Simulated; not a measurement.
# CsKICl: a relaxation, part 3 of 3

Aim: relax the cell and atoms of CsKICl.

DFT LDA, scalar-relativistic, plane waves, PAW. Earlier steps stand in the parts before.

## (4) A further run, with the input changed

input.yaml reads:

```yaml
crystal:
  lattice:
    - [4.7622367568, 0.0, 0.0]
    - [0.0, 4.7622367568, 0.0]
    - [0.0, 0.0, 7.1337688131]
  atoms:
    - { symbol: K, position: [0.0, 0.0, 0.0] }
    - { symbol: Cs, position: [0.5, 0.5, 0.5] }
    - { symbol: I, position: [0.5, 0.5, 0.0] }
    - { symbol: Cl, position: [0.0, 0.0, 0.5] }
basis:
  ecutwfc: 420
kpoints:
  mp_grid: { grid: [6, 6, 4] }
hamiltonian:
  xc: lda
scf:
  occupations: { method: gaussian, width: 0.02 }
  max_iter: 75
output:
  forces: true
  eigenvalues: true
  stress: true
magnetization:
  spin_polarized: true
  initial_magnetization: 1
```

Started as:

```sh
dft run input.yaml --threads 1 --pin off --max-ram 2560MiB --backend cpu --events-out ev --progress --plain --runs-dir out
```

The log of the run, shortened:

```text
Warning: RAYON_NUM_THREADS=1 ignored (pool sized by the plan → 1); use --threads N
[...]
Pseudopotentials: kind: paw
Pseudopotential: K, paw, valence charge 9, recommended cutoff 420 eV (normal), K.paw
Pseudopotential: Cs, paw, valence charge 9, recommended cutoff 420 eV (normal), Cs.paw
Pseudopotential: I, paw, valence charge 17, recommended cutoff 420 eV (normal), I.paw
Pseudopotential: Cl, paw, valence charge 7, recommended cutoff 420 eV (normal), Cl.paw
Functional definition: SPW92
[...]
Crystal: 4 atoms, lattice volume = 161.786 Å³
Basis set: ecut = 420 eV, 3167 PW (Γ)
[...]
WARN: the starting moments were not kept: the SCF closed with an absolute magnetisation of 1.3e-6 μB, where they sum to 1 μB in size (4 sites). That is at most 0.1 of that sum. Measured as dr2_m measures the in/out step, that magnetisation stands 1.3e-13 eV from none, at or under the [...]
Free energy (F): -15407.832309 eV
[...]
E sigma→0 (E₀):  -15407.832309 eV
Fermi energy:    4.209119 eV
[...]
--- Forces (eV/Å), atoms counted from 1 ---
  atom   1  K     -0.00000000    -0.00000000     0.00000000
  atom   2  Cs     0.00000000     0.00000000     0.00000000
  atom   3  I      0.00000000    -0.00000000     0.00000000
  atom   4  Cl    -0.00000000     0.00000000     0.00000000
[...]
--- Stress (GPa, compression-positive) ---
       -0.011943       0.000000       0.000000
        0.000000      -0.011943       0.000000
        0.000000       0.000000       0.004485
  P = ⅓ Tr σ = -0.0065 GPa (-0.065 kbar)
--- Band table (eV; the first three rows and the last of 60) ---
[... band rows left out ...]
[...]
```

It took 18 s on 1 thread of Arm Neoverse V2, shared host; peak memory 0.5 GiB.

## (5) Checking the result

The run converged and reported no error, with warnings (seeded moment not kept). Its log warns: «the starting moments were not kept: the SCF closed with an absolute magnetisation of 1.3e-6 μB, where they sum to 1 μB in size (4 sites) ...»

In the input, magnetization.spin_polarized is true; magnetization.initial_magnetization is 1. The risk: unrealistic starting moment. The run ends with a total moment of 0.00 μB. No harm here: the energy lies within 1 meV an atom of the sound run's.

The way back: delete magnetization.spin_polarized and magnetization.initial_magnetization (the default then holds).

| run | ending | energy change | pressure (GPa) | gap (eV) | force (eV/Å) | cycles | time |
| --- | --- | --- | --- | --- | --- | --- | --- |
| step 3 | converged | 0 | 0.0 | 3.91 | 0.00 | - | 45 s |
| altered | converged | 0.0 meV/atom | 0.0 | 3.91 | 0.00 | 13 | 18 s |

With the changed spin polarisation the energy stays within 0.5 meV/atom: no moment survives, so both runs end on the same non-magnetic state.

## (6) Relaxation repeated from the new cell

input.yaml reads:

```yaml
crystal:
  lattice:
    - [4.7622367568, 0.0, 0.0]
    - [0.0, 4.7622367568, 0.0]
    - [0.0, 0.0, 7.1337688131]
  atoms:
    - { symbol: K, position: [0.0, 0.0, 0.0] }
    - { symbol: Cs, position: [0.5, 0.5, 0.5] }
    - { symbol: I, position: [0.5, 0.5, 0.0] }
    - { symbol: Cl, position: [0.0, 0.0, 0.5] }
basis:
  ecutwfc: 420
kpoints:
  mp_grid: { grid: [6, 6, 4] }
hamiltonian:
  xc: lda
scf:
  occupations: { method: gaussian, width: 0.02 }
output:
  forces: true
  stress: true
  eigenvalues: true
relax:
  adjacent_minimum: "off"
  f_tol: 0.005
  max_steps: 80
  cell: { stress_tol: 0.05 }
```

Started as:

```sh
dft run input.yaml --threads 1 --pin off --max-ram 2560MiB --backend cpu --events-out ev --progress --plain --runs-dir out
```

The log of the run, shortened:

```text
Warning: RAYON_NUM_THREADS=1 ignored (pool sized by the plan → 1); use --threads N
[...]
[... 5 set-up lines as earlier in the session ...]
[...]
--- Relaxed structure (1 steps of the walk, 1 accepted, 1 SCFs on fresh bases) ---
  F+E_penalty+E_count = -15407.83230949 eV   max|allowed force component| = 3.276e-29 eV/Å   (the final SCF, on the basis selected at the relaxed cell)
  cell:  # Å, volume = 161.7860 Å³
    - [4.7622367568, 0.0, 0.0]
    - [0.0, 4.7622367568, 0.0]
    - [0.0, 0.0, 7.1337688131]
  atoms:
    - { symbol: K, position: [0.0, 0.0, 0.0] }
    - { symbol: Cs, position: [0.5, 0.5, 0.5] }
    - { symbol: I, position: [0.5, 0.5, 0.0] }
    - { symbol: Cl, position: [0.0, 0.0, 0.5] }
```

It took 14 s on 1 thread of Arm Neoverse V2, shared host; peak memory 0.44 GiB.

Step by step:

| step | E - E(step 1) (eV/cell) | largest force component (eV/Å) | pressure (GPa) | volume (Å³) |
| --- | --- | --- | --- | --- |
| 1 | 0.0000 | 0.0000 | -0.01 | 161.79 |
| 2 | 0.0000 | 0.0000 | -0.01 | 161.79 |

Step 1 is the start. Step 2 repeats the geometry before it on a plane-wave basis chosen anew for that cell, so its energy need not be comparable with the rows above.

|  | before | after | change |
| --- | --- | --- | --- |
| a (Å) | 4.762 | 4.762 | 0.0 % |
| b (Å) | 4.762 | 4.762 | 0.0 % |
| c (Å) | 7.134 | 7.134 | 0.0 % |
| volume (Å³/atom) | 40.45 | 40.45 | 0.0 % |
| shortest distance (Å) | 3.367 | 3.367 | 0.0 % |
| space group (0.01 Å) | P4/mmm | P4/mmm | same |

Forces and stress were held to the start's 16 operations: a distortion of lower symmetry was not tested.

## (7) Changed: eigensolver.kind davidson

Edit input.yaml of step 6 so:

```diff
@@ -18,10 +18,6 @@
   occupations: { method: gaussian, width: 0.02 }
+  eigensolver: { kind: davidson }
 output:
   forces: true
+  eigenvalues: true
   stress: true
-  eigenvalues: true
-relax:
-  adjacent_minimum: "off"
-  f_tol: 0.005
-  max_steps: 80
-  cell: { stress_tol: 0.05 }
```

Started as:

```sh
dft run input.yaml --threads 1 --pin off --max-ram 2560MiB --backend cpu --events-out ev --progress --plain --runs-dir out
```

The log of the run, shortened:

```text
Warning: RAYON_NUM_THREADS=1 ignored (pool sized by the plan → 1); use --threads N
[...]
[... 5 set-up lines as earlier in the session ...]
[...]
  atom   1  K      0.00000000     0.00000000     0.00000000
  atom   2  Cs     0.00000000    -0.00000000     0.00000000
  atom   3  I      0.00000000     0.00000000     0.00000000
  atom   4  Cl     0.00000000     0.00000000     0.00000000
[...]
--- Stress (GPa, compression-positive) ---
       -0.011998       0.000000       0.000000
        0.000000      -0.011998       0.000000
        0.000000       0.000000       0.004439
  P = ⅓ Tr σ = -0.0065 GPa (-0.065 kbar)
--- Band table (eV; the first three rows and the last of 30) ---
[... band rows left out ...]
[...]
```

Run time: 8.9 s. Hardware: 1 thread of Arm Neoverse V2, shared host; peak memory 0.41 GiB.

| run | ending | energy change | pressure (GPa) | gap (eV) | force (eV/Å) | cycles | time |
| --- | --- | --- | --- | --- | --- | --- | --- |
| step 6 | converged | 0 | 0.0 | 3.91 | 0.00 | - | 14 s |
| variant | converged | 0.0 meV/atom | 0.0 | 3.91 | 0.00 | 7 | 8.9 s |

The changed solver doesn't alter the result here (within 0.5 meV/atom).

## (8) Summary of results

The summary covers parts 1 to 3. Changes of volume or cell count from the first structure of part 1.

| quantity | value |
| --- | --- |
| relaxed cell | a = 4.762 Å, b = 4.762 Å, c = 7.134 Å, α = 90.00°, β = 90.00°, γ = 90.00° |
| space group (0.01 Å) | P4/mmm (No. 123) |
| volume | 40.45 Å³/atom |
| formation energy (elements from runs with the same settings, not shown) | -1.77 eV/atom |
| gap on the mesh | 3.91 eV |
| step 4, run with spin_polarized true, initial_magnetization 1 (against step 3) | converged, 13 SCF cycles |
| step 7, run with eigensolver.kind davidson (against step 6) | 0.0 meV/atom |

The relaxed volume is 13.5 % smaller than at the start. Spin-orbit coupling is left out, which matters for the bands of I.

These are semilocal Kohn-Sham gaps, which aren't the measured quantity. Such gaps usually fall short of the measured ones; spin-orbit coupling, left out here, narrows gaps with I, so the two errors partly cancel.
